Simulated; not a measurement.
# La2O3 (P-3m1): scan of the energy under strain from a Python script

What does a strain cost in La2O3 (P-3m1)? A script is to give a scan of the energy under strain; the system is La2O3 (P-3m1).

Program: the Python package of the program. Level of theory: DFT PBE, plane waves, PAW. These are calculated values, not measurements.

**1. The structure**

Symmetry: P-3m1, No. 164, trigonal system. Conventional cell: a = 3.931 Å, b = 3.931 Å, c = 6.112 Å, α = 90.00°, β = 90.00°, γ = 120.00°. La (site symmetry 3m) is surrounded by 7 O at 2.36 to 2.72 Å. O (site symmetry 3m) is surrounded by 4 La at 2.36 to 2.44 Å. O (site symmetry -3m) is surrounded by 6 La at 2.72 Å.

No structure file is read: the coordinates are typed or built in the script.

**2. The script**

strain_la2o3.py reads:

```python
"""A tetragonal strain scan of La2O3."""

import warnings

import dft
import matplotlib.pyplot as plt
import numpy as np

SETTINGS = {
    "xc": "PBE",
    "occupations": "fermi_dirac",
    "sigma": 0.02,
    "cutoff_ev": 520,
    "mesh": (6, 6, 4),
}

VECTORS = np.array([
    [3.930778, 0.0, 0.0],
    [-1.965389, 3.404153, 0.0],
    [0.0, 0.0, 6.111954],
])
SITES = [
    ("La", (2 / 3, 1 / 3, 0.753764)),
    ("La", (1 / 3, 2 / 3, 0.246236)),
    ("O", (2 / 3, 1 / 3, 0.354109)),
    ("O", (1 / 3, 2 / 3, 0.645891)),
    ("O", (0.0, 0.0, 0.0)),
]


def crystal_on(cell):
    crystal = dft.Crystal(lattice=dft.Lattice.of(cell))
    for symbol, position in SITES:
        crystal = crystal.atom(symbol, position)
    return crystal


def main() -> None:
    warnings.simplefilter("ignore", dft.DeckWarning)

    # clamped ions: the fractional positions stay as typed
    values = np.linspace(-0.03, 0.03, 7)
    energies = []
    for d in values:
        strain = np.diag([d, d, (1 + d) ** -2 - 1])
        cell = VECTORS @ (np.eye(3) + strain)
        job = crystal_on(cell).calculation()
        job = job.functional(SETTINGS["xc"]).occupations(SETTINGS["occupations"], width=SETTINGS["sigma"])
        job = job.basis(SETTINGS["cutoff_ev"])
        job = job.kpoints(*SETTINGS["mesh"])
        report = job.run(threads=1).report
        energies.append(report["free_energy_ev"] / len(SITES))
        print(f"d = {d:+.4f}  F = {energies[-1]:.5f} eV/atom")
    energies = np.array(energies)

    for value, e in zip(values, energies):
        print(f"strain {value:7.3f}   E - Emin = {1000 * (e - energies.min()):9.3f} meV/atom")
    plt.figure(figsize=(4.5, 3))
    plt.plot(values, 1000 * (energies - energies.min()), "o-")
    plt.xlabel("strain")
    plt.ylabel("meV/atom")
    plt.tight_layout()
    plt.savefig("strain.png", dpi=100)
    curvature = 2 * np.polyfit(values, energies, 3)[1]
    volume = abs(np.linalg.det(VECTORS)) / len(SITES)
    print(f"d2E/dd2 over the volume: {curvature / volume * 160.21766:.1f} GPa")


if __name__ == "__main__":
    main()
```

**3. What the engine is handed**

The package turns the script's settings into the engine's input (first run):

```yaml
crystal:
  lattice:
    - [3.81285466, 0.0, 0.0]
    - [-1.90642733, 3.3020284099999997, 0.0]
    - [0.0, 0.0, 6.495859283664577]
  atoms:
    - { symbol: La, position: [0.6666666666666666, 0.3333333333333333, 0.753764] }
    - { symbol: La, position: [0.3333333333333333, 0.6666666666666666, 0.246236] }
    - { symbol: O, position: [0.6666666666666666, 0.3333333333333333, 0.354109] }
    - { symbol: O, position: [0.3333333333333333, 0.6666666666666666, 0.645891] }
    - { symbol: O, position: [0.0, 0.0, 0.0] }
basis:
  ecutwfc: 520.0
kpoints:
  mp_grid:
    grid: [6, 6, 4]
hamiltonian:
  xc: pbe
scf:
  occupations:
    method: fermi_dirac
    width: 0.02
```

**4. Running it**

Started as:

```sh
$ python strain_la2o3.py
```

The log of the run:

```text
d = -0.0300  F = -2842.38877 eV/atom
d = -0.0200  F = -2842.40412 eV/atom
d = -0.0100  F = -2842.41284 eV/atom
d = +0.0000  F = -2842.41531 eV/atom
d = +0.0100  F = -2842.41185 eV/atom
d = +0.0200  F = -2842.40262 eV/atom
d = +0.0300  F = -2842.38774 eV/atom
strain  -0.030   E - Emin =    26.547 meV/atom
strain  -0.020   E - Emin =    11.194 meV/atom
strain  -0.010   E - Emin =     2.473 meV/atom
strain   0.000   E - Emin =     0.000 meV/atom
strain   0.010   E - Emin =     3.468 meV/atom
strain   0.020   E - Emin =    12.694 meV/atom
strain   0.030   E - Emin =    27.576 meV/atom
d2E/dd2 over the volume: 589.6 GPa
```

Wall time 43 s (1 thread of Arm Neoverse N1, shared host); peak memory 0.44 GiB.

**5. Inputs of later runs**

The engine's inputs for some of the other runs:

Run 4, against run 1:

```diff
@@ -3,3 +3,3 @@
-    - [3.81285466, 0.0, 0.0]
-    - [-1.90642733, 3.3020284099999997, 0.0]
-    - [0.0, 0.0, 6.495859283664577]
+    - [3.930778, 0.0, 0.0]
+    - [-1.965389, 3.404153, 0.0]
+    - [0.0, 0.0, 6.111954]
```

Run 5, against run 1:

```diff
@@ -3,3 +3,3 @@
-    - [3.81285466, 0.0, 0.0]
-    - [-1.90642733, 3.3020284099999997, 0.0]
-    - [0.0, 0.0, 6.495859283664577]
+    - [3.9700857800000002, 0.0, 0.0]
+    - [-1.9850428900000001, 3.43819453, 0.0]
+    - [0.0, 0.0, 5.991524360356827]
```

Run 7, against run 1:

```diff
@@ -3,3 +3,3 @@
-    - [3.81285466, 0.0, 0.0]
-    - [-1.90642733, 3.3020284099999997, 0.0]
-    - [0.0, 0.0, 6.495859283664577]
+    - [4.04870134, 0.0, 0.0]
+    - [-2.02435067, 3.5062775900000003, 0.0]
+    - [0.0, 0.0, 5.761102837213686]
```

**6. Run by run**

From the records of these 7 runs:

```
run  strain  energy from run 4 (meV/atom)  SCF cycles  CPU time (s)
  1  -0.030                         26.55           7           6.2
  2  -0.020                         11.19           7           5.5
  3  -0.010                          2.47           7           5.9
  4   0.000                          0.00           7           5.9
  5   0.010                          3.47           7           5.9
  6   0.020                         12.69           6           5.4
  7   0.030                         27.58           7           5.9
```

**7. Results**

| quantity | value |
| --- | --- |
| curvature under the strain | 589.6 GPa |
| runs compared | 7 |
| range of energy | 27.58 meV/atom |
| lowest point, strain | 0.000 |

In words: Against the unstrained cell the energy per atom changes by +26.55 meV at one end of the scan and +27.58 meV at the other, and its second derivative over the volume is 589.6 GPa. The curvature belongs to this strain pattern and to the cell's stress; it equals a single elastic constant only for simple patterns. The ions keep their fractional positions (clamped ions).
